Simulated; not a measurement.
# WO+ (octet): correlated methods under varied settings

What do other methods and options give for WO+ (octet) at this geometry, and how long do they take?

Method: the settings change from run to run; program: unnamed code, Gaussian basis.

11 further runs of the same task are left out: 3 that didn't finish, 8 set aside as unsound or not needed. Runs told in other sessions of the task aren't counted.

## 1. What is computed

The geometry is a PBE0/def2-TZVP stationary point (not a proven minimum) of the parent state, kept for this charge and spin. No spin-orbit coupling is included. Elements past krypton take def2 core potentials.

2 atoms, charge 1, spin multiplicity 8.

Atoms are counted from 1 here; the program's logs count them from 0.

Bond lengths: W1–O2 1.881 Å.

As a file:

```
W     0.0000    0.0000    0.0000
O     0.0000    0.0000    1.8806
```

## 2. CASSCF(11,9)/def2-SVP

in.yaml

```yaml
crystal:
  periodic: [false, false, false]
  atoms:
    - {symbol: W, position_ang: [0.000000, 0.000000, 0.000000]}
    - {symbol: O, position_ang: [0.000000, 0.000000, 1.880600]}
basis:
  gaussian: {orbitals: def2-SVP}
total_charge: 1
magnetization: {spin_polarized: false, initial_magnetization: 7}
hamiltonian: {pseudopotentials: {relativity: scalar}}
correlation: {active_space: {window: {electrons: 11, orbitals: 9}, states: [{multiplicity: 8, weights: [0.5, 1, 0.5, 1]}]}}
accuracy: high
```

Started as:

```console
dft run in.yaml --threads 1 --pin off --events-out ev --progress --plain --max-ram 2393MiB
```

The log of the run:

```text
Functional definition: HF
  name "HF"
  cite "Fock, Z. Phys. 61, 126 (1930) doi:10.1007/BF01340294"
  parent pbe
  exchange = exact_x
  correlation = 0
890 factors; integrals over basis functions are off by at most 3.4e-9 eV
mean field evaluation 1: about -3830.7725 eV, gradient 1.4e1 eV
mean field evaluation 2: about -3830.9341 eV, gradient 1.4e1 eV
mean field evaluation 4: about -3831.5174 eV, gradient 1.5e0 eV
mean field evaluation 8: about -3831.5287 eV, gradient 5.0e-3 eV
mean field evaluation 16: about -3830.3501 eV, gradient 8.2e0 eV
mean field evaluation 32: about -3831.3978 eV, gradient 5.8e0 eV
mean field evaluation 64: about -3830.7895 eV, gradient 2.0e-2 eV
mean field -3831.52873701 eV, -140.8060839816 hartree, gradient 4.7e-8 eV, S^2 15.750000; 9 other end points of the search recorded, 0 dependent functions left out
reference -3831.52873701 eV, -140.8060839816 hartree; 14, 7 occupied and 32, 39 virtual orbitals, 890 factors
state -3831.05512673 eV, -140.7886791247 hartree
state -3830.39541100 eV, -140.7644350191 hartree
state -3830.30513818 eV, -140.7611175539 hartree
state -3818.61589063 eV, -140.3315456300 hartree
Total energy: -3826.56381136 eV, -140.6236263294 hartree
Relativity: scalar
```

Wall time 3 s (1 thread of Arm Neoverse V1, shared host).

From the report: 36 determinants; active occupations (of the averaged states) 2.00, 1.33, 1.33, 1.17, 1.17, 1.00, 1.00, 1.00, 1.00.

## 3. MP2 on UHF/def2-SVP

in.yaml

```yaml
crystal:
  periodic: [false, false, false]
  atoms:
    - {symbol: W, position_ang: [0.000000, 0.000000, 0.000000]}
    - {symbol: O, position_ang: [0.000000, 0.000000, 1.880600]}
basis:
  gaussian: {orbitals: def2-SVP}
total_charge: 1
magnetization: {spin_polarized: true, initial_magnetization: 7}
correlation: {method: mp2, electrons: all}
accuracy: high
scf: {lower_state_search: off}
```

The command is unchanged.

The log of the run, cut to the lines that bear on the results:

```text
Functional definition: HF
  name "HF"
  cite "Fock, Z. Phys. 61, 126 (1930) doi:10.1007/BF01340294"
  parent pbe
[...]
890 factors; integrals over basis functions are off by at most 3.4e-9 eV
[...]
mean field -3830.43852810 eV, -140.7660195430 hartree, gradient 1.6e-8 eV, S^2 15.759861; 0 other end points of the search recorded, 0 dependent functions left out
reference -3830.43852810 eV, -140.7660195430 hartree; 14, 7 occupied and 32, 39 virtual orbitals, 890 factors
second order -7.28469586 eV of doubles, -0.00000000 eV of singles
Total energy: -3837.72322396 eV, -141.0337271782 hartree
Checks for a lower state left out: stability, starts, cluster_reference, orbital_swaps, neighbouring_geometries, increment
```

Run time: 0.66 s. Hardware: 1 thread of Arm Neoverse V1, shared host.

From the report: ⟨S²⟩ of the determinant 15.760 (pure octet: 15.75).

## 4. HF (ROHF)/def2-SVP

in.yaml

```yaml
crystal:
  periodic: [false, false, false]
  atoms:
    - {symbol: W, position_ang: [0.000000, 0.000000, 0.000000]}
    - {symbol: O, position_ang: [0.000000, 0.000000, 1.880600]}
basis:
  gaussian: {orbitals: def2-SVP}
total_charge: 1
magnetization: {spin_polarized: false, initial_magnetization: 7}
hamiltonian: {xc: hf}
accuracy: high
output: {orbitals: {seedname: orbitals}}
```

The command is unchanged.

The log of the run:

```text
Functional definition: HF
  name "HF"
  cite "Fock, Z. Phys. 61, 126 (1930) doi:10.1007/BF01340294"
  parent pbe
  exchange = exact_x
  correlation = 0
890 factors; integrals over basis functions are off by at most 3.4e-9 eV
mean field evaluation 1: about -3829.4174 eV, gradient 1.4e1 eV
mean field evaluation 2: about -3829.5791 eV, gradient 1.4e1 eV
mean field evaluation 4: about -3830.1627 eV, gradient 1.5e0 eV
mean field evaluation 8: about -3830.1740 eV, gradient 5.0e-3 eV
mean field evaluation 16: about -3817.2125 eV, gradient 3.6e2 eV
mean field evaluation 32: about -3829.4153 eV, gradient 9.8e-1 eV
mean field evaluation 64: about -3830.0433 eV, gradient 5.8e0 eV
mean field -3830.17398931 eV, -140.7562979218 hartree, gradient 4.7e-8 eV, S^2 15.750000; 3 other end points of the search recorded, 0 dependent functions left out
reference -3830.17398931 eV, -140.7562979218 hartree; 14, 7 occupied and 32, 39 virtual orbitals, 890 factors
Total energy: -3830.17398931 eV, -140.7562979218 hartree
```

Run time: 1.1 s. Hardware: 1 thread of Arm Neoverse V1, shared host.

## 5. HF (ROHF)/def2-SVP

in.yaml, as its differences from that of step 4:

```diff
@@ -10,3 +10,3 @@
 hamiltonian: {xc: hf}
-accuracy: high
+scf: {lower_state_search: off}
 output: {orbitals: {seedname: orbitals}}
```

The command is unchanged.

The log of the run:

```text
Functional definition: HF
  name "HF"
  cite "Fock, Z. Phys. 61, 126 (1930) doi:10.1007/BF01340294"
  parent pbe
  exchange = exact_x
  correlation = 0
these checks for a lower state are left out or cut short: stability, starts, cluster_reference, orbital_swaps, neighbouring_geometries, increment
443 factors; integrals over basis functions are off by at most 1.1e-3 eV
mean field evaluation 1: about -3829.4246 eV, gradient 1.4e1 eV
mean field evaluation 2: about -3829.5794 eV, gradient 1.4e1 eV
mean field evaluation 4: about -3830.1626 eV, gradient 1.5e0 eV
mean field evaluation 8: about -3830.1739 eV, gradient 4.9e-3 eV
mean field -3830.17385694 eV, -140.7562930573 hartree, gradient 2.2e-6 eV, S^2 15.750000; 0 other end points of the search recorded, 0 dependent functions left out
reference -3830.17385694 eV, -140.7562930573 hartree; 14, 7 occupied and 32, 39 virtual orbitals, 443 factors
Total energy: -3830.17385694 eV, -140.7562930573 hartree
Checks for a lower state left out: stability, starts, cluster_reference, orbital_swaps, neighbouring_geometries, increment
```

Wall time 0.27 s (1 thread of Arm Neoverse V1, shared host).

## 6. CASSCF(9,9)/def2-SVP

in.yaml, as its differences from that of step 5:

```diff
@@ -9,4 +9,3 @@
 magnetization: {spin_polarized: false, initial_magnetization: 7}
-hamiltonian: {xc: hf}
-scf: {lower_state_search: off}
-output: {orbitals: {seedname: orbitals}}
+correlation: {active_space: {window: {electrons: 9, orbitals: 9}}}
+accuracy: high
```

The command is unchanged.

The log of the run:

```text
Functional definition: HF
  name "HF"
  cite "Fock, Z. Phys. 61, 126 (1930) doi:10.1007/BF01340294"
  parent pbe
  exchange = exact_x
  correlation = 0
890 factors; integrals over basis functions are off by at most 3.4e-9 eV
mean field evaluation 1: about -3829.4174 eV, gradient 1.4e1 eV
mean field evaluation 2: about -3829.5791 eV, gradient 1.4e1 eV
mean field evaluation 4: about -3830.1627 eV, gradient 1.5e0 eV
mean field evaluation 8: about -3830.1740 eV, gradient 5.0e-3 eV
mean field evaluation 16: about -3828.9988 eV, gradient 8.2e0 eV
mean field evaluation 32: about -3830.0425 eV, gradient 5.9e0 eV
mean field evaluation 64: about -3829.4377 eV, gradient 3.7e-4 eV
mean field -3830.17398931 eV, -140.7562979218 hartree, gradient 4.7e-8 eV, S^2 15.750000; 9 other end points of the search recorded, 0 dependent functions left out
reference -3830.17398931 eV, -140.7562979218 hartree; 14, 7 occupied and 32, 39 virtual orbitals, 890 factors
state -3830.55654795 eV, -140.7703566926 hartree
Total energy: -3830.55654795 eV, -140.7703566926 hartree
```

Wall time 2.7 s (1 thread of Arm Neoverse V1, shared host).

From the report: 81 determinants; active occupations 1.99, 1.00, 1.00, 1.00, 1.00, 1.00, 1.00, 1.00, 0.01.

## 7. CCSD/def2-SVP

in.yaml, as its differences from that of step 6:

```diff
@@ -9,3 +9,5 @@
 magnetization: {spin_polarized: false, initial_magnetization: 7}
-correlation: {active_space: {window: {electrons: 9, orbitals: 9}}}
+hamiltonian: {xc: {name: PBE0}}
+correlation: {method: ccsd, electrons: all}
 accuracy: high
+scf: {lower_state_search: full}
```

The command is unchanged.

The log of the run, cut to the lines that bear on the results:

```text
Functional definition: PBE0
  name "PBE0"
  cite "Adamo & Barone, J. Chem. Phys. 110, 6158 (1999) doi:10.1063/1.478522"
  cite "Perdew, Burke & Ernzerhof, Phys. Rev. Lett. 77, 3865 (1996) doi:10.1103/PhysRevLett.77.3865"
  parent pbe
[...]
890 factors; integrals over basis functions are off by at most 3.4e-9 eV
[...]
mean field -3851.29722240 eV, -141.5325624203 hartree, gradient 1.9e-8 eV, S^2 15.750000; 12 other end points of the search recorded, 0 dependent functions left out
[...]
reference -3829.96877043 eV, -140.7487562671 hartree; 14, 7 occupied and 32, 39 virtual orbitals, 890 factors
second order -7.59170872 eV of doubles, -0.35969952 eV of singles
cycle   1  -8.07454183 eV  change   -1.2e-1 eV  update   5.1e-2
[...]
cycle  26  -8.24400853 eV  change   7.0e-10 eV  update   1.8e-9
Total energy: -3838.21277895 eV, -141.0517179925 hartree
```

Run time: 33 s. Hardware: 1 thread of Arm Neoverse V1, shared host.

From the report: correlation -8.2440 eV; T1 0.012; largest double amplitude 0.03. The orbitals are Kohn-Sham ones, so correlation energy and T1 don't compare with those on Hartree-Fock orbitals.

## 8. BCCD/def2-SVP

in.yaml, as its differences from that of step 7:

```diff
@@ -10,3 +10,3 @@
 hamiltonian: {xc: {name: PBE0}}
-correlation: {method: ccsd, electrons: all}
+correlation: {method: bccd, electrons: outside_noble_gas, diis_vectors: 12}
 accuracy: high
```

Launched as before.

The log of the run, cut to the lines that bear on the results:

```text
Functional definition: PBE0
  name "PBE0"
  cite "Adamo & Barone, J. Chem. Phys. 110, 6158 (1999) doi:10.1063/1.478522"
  cite "Perdew, Burke & Ernzerhof, Phys. Rev. Lett. 77, 3865 (1996) doi:10.1103/PhysRevLett.77.3865"
  parent pbe
[...]
890 factors; integrals over basis functions are off by at most 3.4e-9 eV
[...]
mean field -3851.29722240 eV, -141.5325624203 hartree, gradient 1.9e-8 eV, S^2 15.750000; 12 other end points of the search recorded, 0 dependent functions left out
[...]
5 core orbitals not correlated: weight in the atoms' cores, before any rotation towards them, 0.974 or more for the frozen orbitals, at most 0.023 for the correlated occupied ones
reference -3829.96877043 eV, -140.7487562671 hartree; 9, 2 occupied and 32, 39 virtual orbitals, 890 factors
second order -4.20133627 eV of doubles, -0.22090435 eV of singles
cycle   1  -4.80340632 eV  change   -3.8e-1 eV  update   4.2e-2
[...]
cycle  25  -4.93378061 eV  change  -6.2e-11 eV  update   1.0e-9
Total energy: -3834.90255104 eV, -140.9300693603 hartree
```

Wall time 32 s (1 thread of Arm Neoverse V1, shared host).

From the report: correlation -4.9338 eV; largest double amplitude 0.04.

## 9. The runs in one table

```tsv
level	correlated	functions	energy (eV)	time
CASSCF(11,9)/def2-SVP (mean of several states, relativity set)		46	-3826.5638	3 s
MP2 on UHF/def2-SVP	all	46	-3837.7232	0.66 s
HF (ROHF)/def2-SVP		46	-3830.1740	1.1 s
HF (ROHF)/def2-SVP		46	-3830.1739	0.27 s
CASSCF(9,9)/def2-SVP		46	-3830.5565	2.7 s
CCSD/def2-SVP (on PBE0 orbitals)	all	46	-3838.2128	33 s
BCCD/def2-SVP (on PBE0 orbitals)	outside noble gas	46	-3834.9026	32 s
```

## 10. What came out

```
quantity                                   value
    runs                                       7
quickest              HF (ROHF)/def2-SVP, 0.27 s
 slowest  CCSD/def2-SVP (on PBE0 orbitals), 33 s
```

Total energies in different bases, with other cores or another treatment of relativity can't be set against each other. CCSD/def2-SVP (on PBE0 orbitals) took 122 times as long as HF (ROHF)/def2-SVP; the jobs differ in more than the method.
